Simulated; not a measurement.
**N₂ on a NbAl₃(110) slab cut from the I4/mmm phase: a line through a two-coordinate scan**

Program: an electronic-structure code. Level of theory: DFT PBE, scalar-relativistic, plane waves, PAW. These are calculated values, not measurements.

## (1) The structure to begin with

It takes space group P1 (No. 1, triclinic). The conventional cell has a = 5.105 Å, b = 5.105 Å, c = 22.182 Å, α = 90.00°, β = 90.00°, γ = 115.50°. Al (site symmetry 1) has 5 Al at 2.72 to 2.89 Å and 2 Nb at 2.89 Å as nearest neighbours. Al (site symmetry 1) is surrounded by 3 Nb at 2.65 to 2.72 Å and 8 Al at 2.89 to 2.94 Å. Nb (site symmetry 1) is surrounded by 11 Al at 2.72 to 2.94 Å. Around Al (site symmetry 1) lie 1 N at 2.44 Å and 2 Al at 2.72 Å. 

As a file:

```cif
data_structure
_symmetry_space_group_name_H-M 'P 1'
_symmetry_Int_Tables_number 1
_cell_length_a 5.1050
_cell_length_b 5.1050
_cell_length_c 22.1818
_cell_angle_alpha 90.000
_cell_angle_beta 90.000
_cell_angle_gamma 64.498
_cell_volume 521.77
loop_
_atom_site_label
_atom_site_type_symbol
_atom_site_fract_x
_atom_site_fract_y
_atom_site_fract_z
_atom_site_occupancy
Al1 Al 0.50000 0.00000 0.18033 1
Al2 Al 0.00000 0.50000 0.18033 1
Al3 Al 0.00000 0.00000 0.24173 1
Nb1 Nb 0.50000 0.50000 0.24173 1
Al4 Al 0.00000 0.50000 0.30773 1
Al5 Al 0.50000 0.00000 0.30773 1
Al6 Al 0.50000 0.50000 0.36885 1
Nb2 Nb 0.00000 0.00000 0.36132 1
N1 N 0.10005 0.25000 0.40492 1
N2 N 0.39995 0.25000 0.40492 1
```

This is the start of the line's first point, built on a substrate relaxed beforehand with the same method.

## (2) What is varied

Atoms count from 1 in the order of the input.

N2 lies flat over one site of a rigid substrate while its bond length and height are varied.

The axes are (1) distance N9-N10: 8 values from 1.000 to 3.000 Å; (2) height of the N2 axis above the plane of Al7: 8 values from 0.80 to 3.60 Å.

Nothing else is relaxed. Points are written as (first, second).

## (3) The run at (1.531 Å, 0.80 Å)

A dipole layer in the vacuum cancels the field that periodic copies would set up if the slab's two faces differ.

input.yaml reads:

```yaml
crystal:
  lattice:
    - [5.105044342, 0.0, 0.0]
    - [2.1979512388, 4.6076553783, 0.0]
    - [0.0, 0.0, 22.1818332812]
  atoms:
    - { symbol: Al, position: [0.5, 0.0, 0.1803277461] }
    - { symbol: Al, position: [0.0, 0.5, 0.1803277461] }
    - { symbol: Al, position: [0.0, 0.0, 0.2417303516] }
    - { symbol: Nb, position: [0.5, 0.5, 0.2417303516] }
    - { symbol: Al, position: [0.0, 0.5, 0.3077292631] }
    - { symbol: Al, position: [0.5, 0.0, 0.3077292631] }
    - { symbol: Al, position: [0.5, 0.5, 0.3688528886] }
    - { symbol: Nb, position: [0.0, 0.0, 0.3613157758] }
    - { symbol: "N", position: [0.1000502741, 0.25, 0.4049184379] }
    - { symbol: "N", position: [0.3999497259, 0.25, 0.4049184379] }
basis:
  ecutwfc: 420
kpoints:
  mp_grid: { grid: [6, 6, 1] }
hamiltonian:
  xc: pbe
scf:
  occupations: { method: gaussian, width: 0.1 }
output:
  forces: true
  eigenvalues: true
efield:
  axis: 3
  dipole_correction: true
  ramp_width: 0.04
```

The run is started by

```sh
$ dft run input.yaml --threads 1 --pin off --max-ram 3072MiB --backend cpu --events-out ev --progress --plain --runs-dir out
```

Q: Estimate wall time and peak memory on 1 thread of Arm Neoverse V2, shared host.

About 28 s, with a peak of 0.68 GiB.
